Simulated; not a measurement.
**SiO2: As on a Si site**

What does As on a Si site do to the electrons of SiO2 (Ima2 host)? The defect is relaxed in a supercell and its densities are compared with the perfect crystal's.

Method: DFT PBE, scalar-relativistic, plane waves, PAW.

## 1. The starting structure

Symmetry: Ima2, No. 46, orthorhombic system. Conventional cell: a = 10.217 Å, b = 7.958 Å, c = 4.957 Å, α = 90.00°, β = 90.00°, γ = 90.00°. Si (site symmetry 1) is surrounded by 4 O at 1.61 to 1.62 Å. Around O (site symmetry 1) lie 2 Si at 1.62 Å. O (site symmetry m) is surrounded by 2 Si at 1.62 Å. O (site symmetry 2) is surrounded by 2 Si at 1.61 Å.

As a file:

```
Si O
1.0
    10.21700    0.00000    0.00000
     0.00000    7.95790    0.00000
     0.00000    0.00000    9.91300
Si O
16 32
Direct
  0.10183 0.35660 0.25000
  0.60183 0.85660 0.00000
  0.10183 0.35660 0.75000
  0.60183 0.85660 0.50000
  0.39817 0.14340 0.00000
  0.39817 0.14340 0.50000
  0.89817 0.64340 0.25000
  0.89817 0.64340 0.75000
  0.39817 0.35660 0.25000
  0.89817 0.85660 0.00000
  0.39817 0.35660 0.75000
  0.89817 0.85660 0.50000
  0.10183 0.14340 0.00000
  0.10183 0.14340 0.50000
  0.60183 0.64340 0.25000
  0.60183 0.64340 0.75000
  0.07933 0.19059 0.34238
  0.57933 0.69059 0.09238
  0.07933 0.19059 0.84239
  0.57933 0.69059 0.59239
  0.42067 0.30941 0.09238
  0.42067 0.30941 0.59239
  0.92067 0.80941 0.34238
  0.92067 0.80941 0.84239
  0.42067 0.19059 0.34238
  0.92067 0.69059 0.09238
  0.42067 0.19059 0.84239
  0.92067 0.69059 0.59239
  0.07933 0.30941 0.09238
  0.07933 0.30941 0.59239
  0.57933 0.80941 0.34238
  0.57933 0.80941 0.84239
  0.25000 0.42453 0.27078
  0.75000 0.92453 0.02079
  0.25000 0.42453 0.77079
  0.75000 0.92453 0.52079
  0.25000 0.07547 0.02079
  0.25000 0.07547 0.52079
  0.75000 0.57547 0.27078
  0.75000 0.57547 0.77079
  0.50000 0.00000 0.04716
  0.00000 0.50000 0.29716
  0.50000 0.00000 0.54715
  0.00000 0.50000 0.79715
  0.00000 0.00000 0.04716
  0.00000 0.00000 0.54715
  0.50000 0.50000 0.29716
  0.50000 0.50000 0.79715
```

The runs take a perfect supercell of 48 atoms; the defect goes to fractional position (0.102, 0.357, 0.250).

## 2. The perfect supercell

The input, input.yaml:

```yaml
crystal:
  lattice:
    - [10.217, 0.0, 0.0]
    - [0.0, 7.9579, 0.0]
    - [0.0, 0.0, 9.913]
  atoms:
    - { symbol: Si, position: [0.10183, 0.3566, 0.25] }
    - { symbol: Si, position: [0.60183, 0.8566, 0.0] }
    - { symbol: Si, position: [0.10183, 0.3566, 0.75] }
    - { symbol: Si, position: [0.60183, 0.8566, 0.5] }
    - { symbol: Si, position: [0.39817, 0.1434, 0.0] }
    - { symbol: Si, position: [0.39817, 0.1434, 0.5] }
    - { symbol: Si, position: [0.89817, 0.6434, 0.25] }
    - { symbol: Si, position: [0.89817, 0.6434, 0.75] }
    - { symbol: Si, position: [0.39817, 0.3566, 0.25] }
    - { symbol: Si, position: [0.89817, 0.8566, 0.0] }
    - { symbol: Si, position: [0.39817, 0.3566, 0.75] }
    - { symbol: Si, position: [0.89817, 0.8566, 0.5] }
    - { symbol: Si, position: [0.10183, 0.1434, 0.0] }
    - { symbol: Si, position: [0.10183, 0.1434, 0.5] }
    - { symbol: Si, position: [0.60183, 0.6434, 0.25] }
    - { symbol: Si, position: [0.60183, 0.6434, 0.75] }
    - { symbol: O, position: [0.07933, 0.19059, 0.342385] }
    - { symbol: O, position: [0.57933, 0.69059, 0.092385] }
    - { symbol: O, position: [0.07933, 0.19059, 0.842385] }
    - { symbol: O, position: [0.57933, 0.69059, 0.592385] }
    - { symbol: O, position: [0.42067, 0.30941, 0.092385] }
    - { symbol: O, position: [0.42067, 0.30941, 0.592385] }
    - { symbol: O, position: [0.92067, 0.80941, 0.342385] }
    - { symbol: O, position: [0.92067, 0.80941, 0.842385] }
    - { symbol: O, position: [0.42067, 0.19059, 0.342385] }
    - { symbol: O, position: [0.92067, 0.69059, 0.092385] }
    - { symbol: O, position: [0.42067, 0.19059, 0.842385] }
    - { symbol: O, position: [0.92067, 0.69059, 0.592385] }
    - { symbol: O, position: [0.07933, 0.30941, 0.092385] }
    - { symbol: O, position: [0.07933, 0.30941, 0.592385] }
    - { symbol: O, position: [0.57933, 0.80941, 0.342385] }
    - { symbol: O, position: [0.57933, 0.80941, 0.842385] }
    - { symbol: O, position: [0.25, 0.42453, 0.270785] }
    - { symbol: O, position: [0.75, 0.92453, 0.020785] }
    - { symbol: O, position: [0.25, 0.42453, 0.770785] }
    - { symbol: O, position: [0.75, 0.92453, 0.520785] }
    - { symbol: O, position: [0.25, 0.07547, 0.020785] }
    - { symbol: O, position: [0.25, 0.07547, 0.520785] }
    - { symbol: O, position: [0.75, 0.57547, 0.270785] }
    - { symbol: O, position: [0.75, 0.57547, 0.770785] }
    - { symbol: O, position: [0.5, 0.0, 0.047155] }
    - { symbol: O, position: [0.0, 0.5, 0.297155] }
    - { symbol: O, position: [0.5, 0.0, 0.547155] }
    - { symbol: O, position: [0.0, 0.5, 0.797155] }
    - { symbol: O, position: [0.0, 0.0, 0.047155] }
    - { symbol: O, position: [0.0, 0.0, 0.547155] }
    - { symbol: O, position: [0.5, 0.5, 0.297155] }
    - { symbol: O, position: [0.5, 0.5, 0.797155] }
basis:
  ecutwfc: 420
  fft_grid_basis: typed
kpoints:
  mp_grid: { grid: [1, 2, 1] }
hamiltonian:
  xc: pbe
  pseudopotentials: { kind: paw }
scf:
  occupations: { method: gaussian, width: 0.05 }
output:
  forces: true
  stress: false
  eigenvalues: true
  bader: false
  write_density: true
  volumetric_format: npy
```

Started as:

```sh
$ dft run input.yaml --threads 4 --pin off --max-ram 10240MiB --backend cpu --events-out ev --progress --plain --runs-dir out
```

Standard output (excerpt; [...] marks lines left out):

```text
Warning: RAYON_NUM_THREADS=4 ignored (pool sized by the plan → 4); use --threads N
[...]
Pseudopotentials: kind: paw
Pseudopotential: Si, paw, valence charge 4, recommended cutoff 420 eV (normal), Si.paw
Pseudopotential: O, paw, valence charge 6, recommended cutoff 420 eV (normal), O.paw
Functional definition: PBE
[...]
Crystal: 48 atoms, lattice volume = 805.985 Å³
Basis set: ecut = 420 eV, 15793 PW (Γ), exchange–correlation on 144×108×144 points (8 copies of the dense FFT grid, shifted against one another)
Bands: 176, of which v1, the nominal top of the filled ones, is band 128 counted from 1 (127 counted from 0)
Symmetry: 16 space group operations
Space group: Ima2 (ITA 46), of the structure as read, at distance tolerance 9.3e-5 Å
[...]
SCF iter   7: F=-28384.553147 eV  HF=-28384.553147 eV  |F-HF|=1.11e-9  |Δ(HF+E_count)|=   4.00e-8  Δρ=2.02e-6  dr2=2.17e-8  ethr=3.91e-11  ⟨swp⟩=13.5  Hψ=1402  notcnv=0
[...]
SCF converged after 7 iterations
Free energy (F): -28384.553147 eV
[...]
E sigma→0 (E₀):  -28384.553147 eV
Fermi energy:    2.811439 eV
[...]
--- Forces (eV/Å), atoms counted from 1 ---
  atom   1  Si    -0.16799239     0.12198603    -0.03144256
  atom   2  Si    -0.16799239     0.12198603    -0.03144256
  atom   3  Si    -0.16799239     0.12198603    -0.03144256
  atom   4  Si    -0.16799239     0.12198603    -0.03144256
  atom   5  Si     0.16799239    -0.12198603    -0.03144256
  atom   6  Si     0.16799239    -0.12198603    -0.03144256
  atom   7  Si     0.16799239    -0.12198603    -0.03144256
  atom   8  Si     0.16799239    -0.12198603    -0.03144256
[...]
--- Band table (eV) ---
[...]
```

Wall time 8.9 s (4 threads of Arm Neoverse N1, shared host); peak memory 1.6 GiB.

## 3. Relaxing the defect cell

Atoms within 3.2 Å of the site are nudged at random by about 0.03 Å, and the nearest get small starting moments, so that symmetry and spin can break.

input.yaml: that of step 2 with these lines changed.

```diff
@@ -6,3 +6,3 @@
   atoms:
-    - { symbol: Si, position: [0.10183, 0.3566, 0.25] }
+    - { symbol: As, position: [0.1023227642, 0.3548525203, 0.2551555032], spin: 0.5 }
     - { symbol: Si, position: [0.60183, 0.8566, 0.0] }
@@ -12,5 +12,5 @@
     - { symbol: Si, position: [0.39817, 0.1434, 0.5] }
-    - { symbol: Si, position: [0.89817, 0.6434, 0.25] }
+    - { symbol: Si, position: [0.8983448517, 0.6325817354, 0.2523110397] }
     - { symbol: Si, position: [0.89817, 0.6434, 0.75] }
-    - { symbol: Si, position: [0.39817, 0.3566, 0.25] }
+    - { symbol: Si, position: [0.4009055495, 0.3516171007, 0.2490761082] }
     - { symbol: Si, position: [0.89817, 0.8566, 0.0] }
@@ -18,7 +18,7 @@
     - { symbol: Si, position: [0.89817, 0.8566, 0.5] }
-    - { symbol: Si, position: [0.10183, 0.1434, 0.0] }
-    - { symbol: Si, position: [0.10183, 0.1434, 0.5] }
+    - { symbol: Si, position: [0.0997452063, 0.1449209274, 0.0010404531] }
+    - { symbol: Si, position: [0.1007161705, 0.1427082163, 0.5002871156] }
     - { symbol: Si, position: [0.60183, 0.6434, 0.25] }
     - { symbol: Si, position: [0.60183, 0.6434, 0.75] }
-    - { symbol: O, position: [0.07933, 0.19059, 0.342385] }
+    - { symbol: O, position: [0.0820509635, 0.1938967643, 0.3422975056], spin: 0.5 }
     - { symbol: O, position: [0.57933, 0.69059, 0.092385] }
@@ -34,3 +34,3 @@
     - { symbol: O, position: [0.92067, 0.69059, 0.592385] }
-    - { symbol: O, position: [0.07933, 0.30941, 0.092385] }
+    - { symbol: O, position: [0.0760642877, 0.3087615533, 0.0954445172], spin: 0.5 }
     - { symbol: O, position: [0.07933, 0.30941, 0.592385] }
@@ -38,3 +38,3 @@
     - { symbol: O, position: [0.57933, 0.80941, 0.842385] }
-    - { symbol: O, position: [0.25, 0.42453, 0.270785] }
+    - { symbol: O, position: [0.2506961546, 0.4202675764, 0.26980903], spin: 0.5 }
     - { symbol: O, position: [0.75, 0.92453, 0.020785] }
@@ -47,3 +47,3 @@
     - { symbol: O, position: [0.5, 0.0, 0.047155] }
-    - { symbol: O, position: [0.0, 0.5, 0.297155] }
+    - { symbol: O, position: [0.0013309862, 0.5022734166, 0.3002077838], spin: 0.5 }
     - { symbol: O, position: [0.5, 0.0, 0.547155] }
@@ -54,2 +54,4 @@
     - { symbol: O, position: [0.5, 0.5, 0.797155] }
+magnetization:
+  spin_polarized: true
 basis:
@@ -67,5 +69,10 @@
   stress: false
-  eigenvalues: true
+  eigenvalues: false
   bader: false
-  write_density: true
+  write_density: false
   volumetric_format: npy
+  populations: true
+relax:
+  adjacent_minimum: "off"
+  max_steps: 30
+  f_tol: 0.05
```

Started as:

```sh
$ dft run input.yaml --threads 4 --pin off --max-ram 10240MiB --backend cpu --events-out ev --progress --plain --runs-dir out
```

Standard output:

```text
settings of this run that can trade accuracy for cost: output.eigenvalues: false. Do not mix this run's numbers with those of runs without the same settings; the input reference describes each key
Warning: RAYON_NUM_THREADS=4 ignored (pool sized by the plan → 4); use --threads N
Engine: dft, aarch64-unknown-linux-gnu
[... 1 set-up line as earlier in the session ...]
Pseudopotential: As, paw, valence charge 15, recommended cutoff 420 eV (normal), As.paw
[... 3 set-up lines as earlier in the session ...]
  parameter kappa = 0.804
  parameter beta = 0.06672455060314922
  exchange = pbe_x(kappa = kappa, mu = beta*pi^2/3)
  correlation = pbe_c(beta = beta)
Crystal: 48 atoms, lattice volume = 805.985 Å³
Basis set: ecut = 420 eV, 15793 PW (Γ), exchange–correlation on 144×108×144 points (8 copies of the dense FFT grid, shifted against one another)
Bands: 183, of which v1, the nominal top of the filled ones, is band 134 counted from 1 (133 counted from 0)
Symmetry: 1 space group operations
Space group: P1 (ITA 1), of the structure as read, at distance tolerance 9.3e-5 Å
Magnetic group: BNS 1.1 (UNI 1), of the structure as read, at distance tolerance 9.3e-5 Å
k-points: 2
Non-local potential: As, projectors of the file, l = 0: 2, l = 1: 2, l = 2: 3, l = 3: 1
Non-local potential: Si, projectors of the file, l = 0: 2, l = 1: 2, l = 2: 2
Non-local potential: O, projectors of the file, l = 0: 2, l = 1: 2, l = 2: 1
PAW form: soft (Blöchl's): semilocal exchange-correlation on the pseudo side does not see the compensation charge
PAW one-centre angular grid: As, 590 points (default); XC on 64 Gauss nodes
PAW one-centre angular grid: Si, 110 points (default); XC on 64 Gauss nodes
PAW one-centre angular grid: O, 110 points (default); XC on 64 Gauss nodes
Initial density: superposition of atomic densities (chi_scale 0.1, normalization cell, long waves kept (reshape's long-wave potential 0.31 eV rms))
Starting moments: Σ|m| = 2.5 μB on 5 of 48 sites
Initial wavefunctions: pseudopotential atomic-orbital guess
Functional: x = pbe(κ = 0.804, μ = 0.2195149727645171), c = pbe(β = 0.06672455060314922)
SCF iter   1: F=—  HF=-32621.547116 eV  |F-HF|=—  |Δ(HF+E_count)|=         —  Δρ=5.94e-2 (↑5.37e-2 ↓5.94e-2)  dr2=9.20e1  dr2_m=7.95e-1  M=1.000 μB ∫|m|=1.085 μB  β_m=0.30  ethr=3.10e-3  ⟨swp⟩=6.0  Hψ=3292  notcnv=0  defer=58
preconditioner: auto → Resta (q_TF=auto, 2.269 Å⁻¹)  ε∞=2.7  [insulator: Δε(μ)=0.299 eV  Ē_g=14.121 eV  σ=0.050 eV  W_gap=1.00  n_scr=160 (ndim 8)  ℏωp=18.2 eV  f_vac=0.254  D(μ)=0.00/eV (n_scr^D=0)  ε∞_Penn≈2.7]
spin=Collinear: Resta preconditioning applied to the charge; magnetization (m = ρ↑ − ρ↓) channel mixes plain (no charge-response kernel on spin).
SCF iter   2: F=—  HF=-32599.020515 eV  |F-HF|=—  |Δ(HF+E_count)|=    2.25e1  Δρ=2.83e-2 (↑2.39e-2 ↓2.83e-2)  dr2=1.91e1  dr2_m=4.35e-1  M=0.902 μB ∫|m|=0.965 μB  β_m=0.30  ethr=3.10e-3  ⟨swp⟩=3.0  Hψ=1394  notcnv=0  defer=180
SCF iter   3: F=—  HF=-32594.910807 eV  |F-HF|=—  |Δ(HF+E_count)|=    4.11e0  Δρ=1.59e-2 (↑1.59e-2 ↓1.50e-2)  dr2=2.75e0  dr2_m=3.95e-1  M=0.010 μB ∫|m|=0.355 μB  β_m=0.30  ethr=3.10e-3  ⟨swp⟩=3.5  Hψ=1221  notcnv=0  defer=180
SCF iter   4: F=—  HF=-32594.746128 eV  |F-HF|=—  |Δ(HF+E_count)|=   1.65e-1  Δρ=6.71e-3 (↑4.89e-3 ↓6.71e-3)  dr2=2.05e-1  dr2_m=2.02e-1  M=0.058 μB ∫|m|=0.238 μB  β_m=0.30  ethr=1.03e-3  ⟨swp⟩=4.5  Hψ=983  notcnv=0  defer=180
SCF iter   5: F=—  HF=-32594.793635 eV  |F-HF|=—  |Δ(HF+E_count)|=   4.75e-2  Δρ=4.57e-3 (↑3.65e-3 ↓4.57e-3)  dr2=5.25e-2  dr2_m=1.15e-1  M=0.005 μB ∫|m|=0.184 μB  β_m=0.30  ethr=7.67e-5  ⟨swp⟩=3.8  Hψ=862  notcnv=0  defer=178
SCF iter   6: F=—  HF=-32594.827905 eV  |F-HF|=—  |Δ(HF+E_count)|=   3.43e-2  Δρ=3.15e-3 (↑3.15e-3 ↓2.86e-3)  dr2=1.16e-2  dr2_m=6.38e-2  M=0.000 μB ∫|m|=0.138 μB  β_m=0.30  ethr=1.97e-5  ⟨swp⟩=2.0  Hψ=1124  notcnv=0  defer=178
[... 117 lines left out ...]
    - { symbol: O, position: [0.07853940765514023, 0.21678211042251871, 0.8253605602431562] }
    - { symbol: O, position: [0.5863830925344479, 0.6583521788543367, 0.5976922676598719] }
    - { symbol: O, position: [0.4127826738245503, 0.2627862641439936, 0.09499549642873158] }
    - { symbol: O, position: [0.42269908398330613, 0.2600860995666815, 0.593868262651323] }
    - { symbol: O, position: [0.8864084401933082, 0.8612625747492815, 0.35057849755683984] }
    - { symbol: O, position: [0.9169671287728657, 0.8278333085875791, 0.854821869154499] }
    - { symbol: O, position: [0.4039929129478795, 0.15818289048418094, 0.34430681743939895] }
    - { symbol: O, position: [0.9336470081578313, 0.7376397775508985, 0.11034022405974113] }
    - { symbol: O, position: [0.4187139576820433, 0.1559265327900214, 0.8444938012567283] }
    - { symbol: O, position: [0.9192510475993552, 0.7479886901758709, 0.5994869223710793] }
    - { symbol: O, position: [0.1218398348687027, 0.3363545757520976, 0.06335407825478427] }
    - { symbol: O, position: [0.09453406088283244, 0.34792488404906996, 0.5822862458342898] }
    - { symbol: O, position: [0.5785216054247945, 0.7635023469578074, 0.3486841386449248] }
    - { symbol: O, position: [0.5814919655720069, 0.7643199972457062, 0.8485486101207975] }
    - { symbol: O, position: [0.27698861210087866, 0.44438552139170623, 0.27862595450678423] }
    - { symbol: O, position: [0.7320425679461571, 0.9270526611093397, 0.027837066299702683] }
    - { symbol: O, position: [0.2757159829838937, 0.42592394210945256, 0.7699578620436432] }
    - { symbol: O, position: [0.7131693879116786, 0.9418482377446994, 0.5361865009912419] }
    - { symbol: O, position: [0.22917068233016116, 0.04421614885816959, 0.003642976422874806] }
    - { symbol: O, position: [0.21815613339851206, 0.06503264362325492, 0.5200761846908127] }
    - { symbol: O, position: [0.7770497339990181, 0.5667861235557697, 0.2765911373787402] }
    - { symbol: O, position: [0.7759351571890327, 0.5637455612380037, 0.7694042602994999] }
    - { symbol: O, position: [0.4724126177041414, -0.05665031875605251, 0.043615068750169635] }
    - { symbol: O, position: [0.03543285989868844, 0.5942279768148764, 0.33524144528349015] }
    - { symbol: O, position: [0.4526904347118565, -0.06595548548990213, 0.5369081807297833] }
    - { symbol: O, position: [0.03561407565958764, 0.5492358566188089, 0.7827319605881936] }
    - { symbol: O, position: [-0.030280658931079476, 0.05928154750577152, 0.035725547764769855] }
    - { symbol: O, position: [-0.044914611168026045, 0.07330144991191449, 0.541266349448024] }
    - { symbol: O, position: [0.5365225599042149, 0.43670213251518314, 0.28768383599438346] }
    - { symbol: O, position: [0.5364105872304372, 0.440102277251956, 0.789324702684302] }
--- Löwdin populations: 48 sites ---
  site symbol       q [e]    m [muB]
     0     As     13.4078    -0.3625
     1     Si      2.2000    -0.0002
     2     Si      2.2027     0.0000
     3     Si      2.2017    -0.0002
     4     Si      2.1984    -0.0000
     5     Si      2.2000    -0.0003
     6     Si      2.2491     0.0002
     7     Si      2.1966    -0.0001
     8     Si      2.2163    -0.0075
     9     Si      2.2009    -0.0008
    10     Si      2.1998    -0.0001
    11     Si      2.2024    -0.0002
    12     Si      2.2309    -0.0112
    13     Si      2.2238    -0.0083
    14     Si      2.2010    -0.0008
    15     Si      2.1985    -0.0000
    16      O      6.7319    -0.0572
    17      O      6.7936    -0.0001
    18      O      6.7877    -0.0126
    19      O      6.7932    -0.0000
    20      O      6.7914     0.0001
    21      O      6.7923    -0.0002
    22      O      6.7887    -0.0126
    23      O      6.7957    -0.0000
    24      O      6.7919    -0.0011
    25      O      6.7937     0.0005
    26      O      6.7930    -0.0000
    27      O      6.7904    -0.0010
    28      O      6.7440    -0.1717
    29      O      6.7883    -0.0001
    30      O      6.7923    -0.0000
    31      O      6.7934    -0.0000
    32      O      6.7243    -0.0365
    33      O      6.7870    -0.0001
    34      O      6.7846    -0.0001
    35      O      6.7843    -0.0003
    36      O      6.7821    -0.0073
    37      O      6.7831    -0.0035
    38      O      6.7878     0.0002
    39      O      6.7877    -0.0000
    40      O      6.7812    -0.0001
    41      O      6.6926    -0.2847
    42      O      6.7792    -0.0001
    43      O      6.7795     0.0000
    44      O      6.7792     0.0004
    45      O      6.7758    -0.0022
    46      O      6.7775    -0.0031
    47      O      6.7810    -0.0000
  spilling = 0.013265 (of n_electrons = 267.000000)
settings of this run that can trade accuracy for cost: output.eigenvalues: false. Do not mix this run's numbers with those of runs without the same settings; the input reference describes each key
```

It took 5.8 min on 4 threads of Arm Neoverse N1, shared host; peak memory 2.6 GiB.

```csv
step,energy from step 1 (eV),largest force component (eV/Å)
1,0.000,6.565
2,-1.407,3.926
3,-2.813,1.537
4,-3.087,0.426
5,-3.122,0.765
6,-3.238,0.259
7,-3.234,0.720
8,-3.270,0.094
9,-3.287,0.078
10,-3.308,0.119
11,-3.327,0.337
12,-3.345,0.335
13,-3.444,0.325
14,-3.484,0.060
15,-3.484,0.062
16,-3.487,0.033
```

[end of part 1 of 4]
